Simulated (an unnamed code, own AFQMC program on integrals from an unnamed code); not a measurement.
**WSi (quintet): AFQMC on the coupled-cluster ladder, def2-TZVP**

Aim: compute WSi (quintet) with auxiliary-field quantum Monte Carlo on the same integrals as coupled cluster, and set the energies side by side.

Program: unnamed code, Gaussian basis, and an in-house AFQMC program on its integrals; all values are calculated. Level of theory: def2-TZVP, frozen cores. These are calculated values, not measurements.

Plan: CCSD(T) on UHF; PBE (unrestricted); CCSDT(Q) on UHF; r2SCAN (unrestricted); PBE0 (unrestricted); B3LYP (unrestricted); wB97M-V (unrestricted); B2PLYP (unrestricted); Phaseless AFQMC, CISD trial on UHF; Phaseless AFQMC, single-determinant trial on UHF; Free-projection AFQMC, CISD trial on UHF.

## (1) The geometry

The geometry is a PBE0/def2-TZVP stationary point (not a proven minimum). No spin-orbit coupling is included. Elements past krypton take def2 core potentials.

2 atoms, charge 0, spin multiplicity 5.

Atoms are counted from 1 here; the program's logs count them from 0.

Bond lengths: W1–Si2 2.328 Å.

## (2) CCSD(T) on UHF

Input file in.yaml:

```yaml
crystal:
  periodic: [false, false, false]
  atoms:
    - {symbol: W, position_ang: [0.000000, 0.000000, 0.000000]}
    - {symbol: Si, position_ang: [0.000000, 0.000000, 2.328000]}
basis:
  gaussian: {orbitals: def2-TZVP}
magnetization: {spin_polarized: true, initial_magnetization: 4}
correlation: {method: ccsd_t, electrons: outside_noble_gas, hamiltonian_folder: ham}
```

On the command line:

```bash
dft run in.yaml --threads 1 --pin off --events-out ev --progress --plain --max-ram 16896MiB --backend cuda --devices 0, --max-vram 18GiB
```

The log of the run, cut to the lines that bear on the results:

```text
Functional definition: HF
  name "HF"
  cite "Fock, Z. Phys. 61, 126 (1930) doi:10.1007/BF01340294"
  parent pbe
[...]
590 factors; integrals over basis functions are off by at most 8.8e-4 eV
[...]
mean field -9666.35068512 eV, -355.2318355902 hartree, gradient 4.9e-6 eV, S^2 7.469836; 34 other end points of the search recorded, 0 dependent functions left out
determinant -9666.35068512 eV, -355.2318355902 hartree, with singles and doubles -9671.62515805 eV, -355.4256688955 hartree
determinant -9666.29845637 eV, -355.2299162192 hartree, with singles and doubles -9671.34413639 eV, -355.4153415400 hartree
determinant -9666.15908147 eV, -355.2247942863 hartree, with singles and doubles -9671.88147712 eV, -355.4350884473 hartree
determinant -9665.00337668 eV, -355.1823229186 hartree, with singles and doubles -9670.01360109 eV, -355.3664452695 hartree
determinant -9664.89658891 eV, -355.1783985403 hartree, with singles and doubles -9670.19458774 eV, -355.3730964061 hartree
determinant -9664.88945076 eV, -355.1781362182 hartree, with singles and doubles -9670.28689606 eV, -355.3764886744 hartree
determinant -9664.88683338 eV, -355.1780400311 hartree, with singles and doubles -9670.23407203 eV, -355.3745474271 hartree
determinant -9664.83097172 eV, -355.1759871528 hartree, with singles and doubles -9670.27663803 eV, -355.3761116987 hartree
determinant -9664.78898510 eV, -355.1744441730 hartree, with singles and doubles -9670.83442017 eV, -355.3966098144 hartree
determinant -9664.20144563 eV, -355.1528524961 hartree, with singles and doubles -9669.78144319 eV, -355.3579136240 hartree
determinant -9664.18177210 eV, -355.1521295069 hartree, with singles and doubles -9669.39341560 eV, -355.3436538729 hartree
determinant -9664.13117328 eV, -355.1502700345 hartree, with singles and doubles -9669.74083462 eV, -355.3564212865 hartree
determinant -9664.11300900 eV, -355.1496025098 hartree, with singles and doubles -9669.32448893 eV, -355.3411208646 hartree
determinant -9663.80015222 eV, -355.1381052351 hartree, with singles and doubles -9669.88700486 eV, -355.3617929439 hartree
determinant -9663.65876908 eV, -355.1329095005 hartree, with singles and doubles -9669.24798395 eV, -355.3383093585 hartree
determinant -9666.35068512 eV, -355.2318355902 hartree, with singles and doubles -9671.85995079 eV, -355.4342973693 hartree
determinant -9666.29845637 eV, -355.2299162192 hartree, with singles and doubles -9671.41569213 eV, -355.4179711650 hartree
determinant -9666.15908147 eV, -355.2247942863 hartree, with singles and doubles -9671.92137746 eV, -355.4365547579 hartree
[...]
9 core orbitals not correlated: weight in the atoms' cores, before any rotation towards them, 0.998 or more for the frozen orbitals, at most 0.001 for the correlated occupied ones
reference -9666.15908147 eV, -355.2247942863 hartree; 7, 3 occupied and 61, 65 virtual orbitals, 590 factors
second order -4.79362689 eV of doubles, -0.00000000 eV of singles
cycle   1  -5.76229655 eV  change   -5.6e-7 eV  update   4.5e-6
perturbative correction -0.39539747 eV, -0.0145305890 hartree
Total energy: -9672.31677549 eV, -355.4510853676 hartree
```

Wall time 10 s (1 × NVIDIA H100 80GB HBM3 with 1 thread of AMD EPYC 7R13 (Zen 3), shared host); peak host memory 1.6 GiB.

From the report: ⟨S²⟩ of the determinant 7.006 (pure quintet: 6.00); correlation -6.1577 eV; T1 0.085; largest double amplitude 0.07. The determinant is far from a pure spin state, so its energy mixes those of several spin states (harmless only where they are near-degenerate, as at dissociation).

This run also writes the integrals to the folder ham.

## (3) PBE (unrestricted)

in.yaml: that of step 2 with these lines changed.

```diff
@@ -8,2 +8,3 @@
 magnetization: {spin_polarized: true, initial_magnetization: 4}
-correlation: {method: ccsd_t, electrons: outside_noble_gas, hamiltonian_folder: ham}
+hamiltonian: {xc: {name: PBE}}
+output: {orbitals: {seedname: orbitals}}
```

On the command line:

```bash
dft run in.yaml --threads 1 --pin off --events-out ev --progress --plain --max-ram 5632MiB --backend cpu
```

The log of the run, cut to the lines that bear on the results:

```text
Functional definition: PBE
  name "PBE"
  cite "Perdew, Burke & Ernzerhof, Phys. Rev. Lett. 77, 3865 (1996) doi:10.1103/PhysRevLett.77.3865"
  parent pbe
[...]
576 factors; their error is unknown
[...]
mean field -9695.80315334 eV, -356.3141938336 hartree, gradient 1.9e-5 eV, S^2 6.169834; 14 other end points of the search recorded, 0 dependent functions left out
reference -9695.80318351 eV, -356.3141949424 hartree; 16, 12 occupied and 61, 65 virtual orbitals, 576 factors
Total energy: -9695.80318351 eV, -356.3141949424 hartree
```

Run time: 13 s. Hardware: 1 thread of AMD EPYC 7R13 (Zen 3), shared host; peak memory 1.6 GiB.

From the report: ⟨S²⟩ of the determinant 6.170 (pure quintet: 6.00).

## (4) CCSDT(Q) on UHF

in.yaml: that of step 3 with these lines changed.

```diff
@@ -8,3 +8,2 @@
 magnetization: {spin_polarized: true, initial_magnetization: 4}
-hamiltonian: {xc: {name: PBE}}
-output: {orbitals: {seedname: orbitals}}
+correlation: {method: ccsdt_q, electrons: outside_noble_gas}
```

On the command line:

```bash
dft run in.yaml --threads 1 --pin off --events-out ev --progress --plain --max-ram 16896MiB --backend cuda --devices 0, --max-vram 18GiB
```

The log of the run, cut to the lines that bear on the results:

```text
Functional definition: HF
  name "HF"
  cite "Fock, Z. Phys. 61, 126 (1930) doi:10.1007/BF01340294"
  parent pbe
[...]
1011 factors; integrals over basis functions are off by at most 1.8e-7 eV
[...]
mean field -9666.35069193 eV, -355.2318358407 hartree, gradient 5.0e-6 eV, S^2 7.469836; 34 other end points of the search recorded, 0 dependent functions left out
determinant -9666.35069193 eV, -355.2318358407 hartree, with singles and doubles -9671.62516299 eV, -355.4256690770 hartree
determinant -9666.29846329 eV, -355.2299164736 hartree, with singles and doubles -9671.34414047 eV, -355.4153416898 hartree
determinant -9666.15908809 eV, -355.2247945294 hartree, with singles and doubles -9671.88148385 eV, -355.4350886948 hartree
determinant -9665.00338452 eV, -355.1823232065 hartree, with singles and doubles -9670.01360936 eV, -355.3664455735 hartree
[...]
determinant -9666.35069193 eV, -355.2318358407 hartree, with singles and doubles -9671.85994941 eV, -355.4342973186 hartree
determinant -9666.29846329 eV, -355.2299164736 hartree, with singles and doubles -9671.41569379 eV, -355.4179712259 hartree
determinant -9666.15908809 eV, -355.2247945294 hartree, with singles and doubles -9671.92138032 eV, -355.4365548629 hartree
9 core orbitals not correlated: weight in the atoms' cores, before any rotation towards them, 0.998 or more for the frozen orbitals, at most 0.001 for the correlated occupied ones
reference -9666.15908809 eV, -355.2247945294 hartree; 7, 3 occupied and 61, 65 virtual orbitals, 1011 factors
second order -4.79362811 eV of doubles, -0.00000000 eV of singles
cycle   1  -5.16431940 eV  change   -3.7e-1 eV  update   1.3e-1
[...]
cycle  34  -6.25330381 eV  change   -4.6e-7 eV  update   4.4e-7
perturbative correction -0.06734102 eV, -0.0024747368 hartree
Total energy: -9672.47973292 eV, -355.4570739426 hartree
```

Wall time 14 s (1 × NVIDIA H100 80GB HBM3 with 1 thread of AMD EPYC 7R13 (Zen 3), shared host); peak host memory 1.6 GiB.

From the report: ⟨S²⟩ of the determinant 7.006 (pure quintet: 6.00); correlation -6.3206 eV; T1 0.105; largest double amplitude 0.10. The determinant is far from a pure spin state, so its energy mixes those of several spin states (harmless only where they are near-degenerate, as at dissociation).

## (5) r2SCAN (unrestricted)

in.yaml: that of step 4 with these lines changed.

```diff
@@ -8,2 +8,2 @@
 magnetization: {spin_polarized: true, initial_magnetization: 4}
-correlation: {method: ccsdt_q, electrons: outside_noble_gas}
+hamiltonian: {xc: {name: r2SCAN}}
```

On the command line:

```bash
dft run in.yaml --threads 1 --pin off --events-out ev --progress --plain --max-ram 5632MiB --backend cpu
```

The log of the run, cut to the lines that bear on the results:

```text
Functional definition: r2SCAN
  name "r2SCAN"
  cite "Furness, Kaplan, Ning, Perdew & Sun, J. Phys. Chem. Lett. 11, 8208 (2020) doi:10.1021/acs.jpclett.0c02405"
  cite "Furness, Kaplan, Ning, Perdew & Sun, J. Phys. Chem. Lett. 11, 9248 (2020) doi:10.1021/acs.jpclett.0c03077"
  parent r2scan
[...]
576 factors; their error is unknown
[...]
mean field -9698.92805170 eV, -356.4290317304 hartree, gradient 5.2e-6 eV, S^2 6.368530; 11 other end points of the search recorded, 0 dependent functions left out
reference -9698.92806607 eV, -356.4290322584 hartree; 16, 12 occupied and 61, 65 virtual orbitals, 576 factors
Total energy: -9698.92806607 eV, -356.4290322584 hartree
```

It took 28 s on 1 thread of AMD EPYC 7R13 (Zen 3), shared host; peak memory 1.6 GiB.

From the report: ⟨S²⟩ of the determinant 6.369 (pure quintet: 6.00).

## (6) PBE0 (unrestricted)

in.yaml: that of step 5 with these lines changed.

```diff
@@ -8,2 +8,3 @@
 magnetization: {spin_polarized: true, initial_magnetization: 4}
-hamiltonian: {xc: {name: r2SCAN}}
+hamiltonian: {xc: {name: PBE0}}
+output: {orbitals: {seedname: orbitals}}
```

Same command.

The log of the run:

```text
Functional definition: PBE0
  name "PBE0"
  cite "Adamo & Barone, J. Chem. Phys. 110, 6158 (1999) doi:10.1063/1.478522"
  cite "Perdew, Burke & Ernzerhof, Phys. Rev. Lett. 77, 3865 (1996) doi:10.1103/PhysRevLett.77.3865"
  parent pbe
  parameter a = 0.25
  parameter kappa = 0.804
  parameter beta = 0.06672455060314922
  exchange = (1 - a)*pbe_x(kappa = kappa, mu = beta*pi^2/3) + a*exact_x
  correlation = pbe_c(beta = beta)
668 factors; their error is unknown
mean field evaluation 1: about -9692.7558 eV, gradient 1.9e1 eV
mean field evaluation 2: about -9688.2076 eV, gradient 3.3e1 eV
mean field evaluation 4: about -9694.8263 eV, gradient 1.1e0 eV
mean field evaluation 8: about -9694.9736 eV, gradient 1.1e-1 eV
mean field evaluation 16: about -9695.0137 eV, gradient 2.4e-3 eV
mean field evaluation 32: about -9692.4242 eV, gradient 6.2e0 eV
mean field -9695.01367037 eV, -356.2851808697 hartree, gradient 1.7e-5 eV, S^2 6.366180; 3 other end points of the search recorded, 0 dependent functions left out
reference -9695.01369325 eV, -356.2851817107 hartree; 16, 12 occupied and 61, 65 virtual orbitals, 668 factors
Total energy: -9695.01369325 eV, -356.2851817107 hartree
```

It took 4 s on 1 thread of AMD EPYC 7R13 (Zen 3), shared host; peak memory 1.7 GiB.

From the report: ⟨S²⟩ of the determinant 6.366 (pure quintet: 6.00).

## (7) B3LYP (unrestricted)

in.yaml: that of step 6 with these lines changed.

```diff
@@ -8,3 +8,2 @@
 magnetization: {spin_polarized: true, initial_magnetization: 4}
-hamiltonian: {xc: {name: PBE0}}
-output: {orbitals: {seedname: orbitals}}
+hamiltonian: {xc: {name: B3LYP}}
```

Same command.

The log of the run, cut to the lines that bear on the results:

```text
Functional definition: B3LYP
  name "B3LYP"
  cite "Stephens, Devlin, Chabalowski & Frisch, J. Phys. Chem. 98, 11623 (1994) doi:10.1021/j100096a001"
  cite "Becke, Phys. Rev. A 38, 3098 (1988) doi:10.1103/PhysRevA.38.3098"
  cite "Lee, Yang & Parr, Phys. Rev. B 37, 785 (1988) doi:10.1103/PhysRevB.37.785"
  cite "Vosko, Wilk & Nusair, Can. J. Phys. 58, 1200 (1980) doi:10.1139/p80-159"
[...]
654 factors; their error is unknown
[...]
mean field -9699.61512101 eV, -356.4542810618 hartree, gradient 1.0e-5 eV, S^2 6.221273; 6 other end points of the search recorded, 0 dependent functions left out
reference -9699.61529420 eV, -356.4542874266 hartree; 16, 12 occupied and 61, 65 virtual orbitals, 654 factors
Total energy: -9699.61529420 eV, -356.4542874266 hartree
```

Run time: 3.9 s. Hardware: 1 thread of AMD EPYC 7R13 (Zen 3), shared host; peak memory 1.7 GiB.

From the report: ⟨S²⟩ of the determinant 6.221 (pure quintet: 6.00).

[end of part 1 of 2]
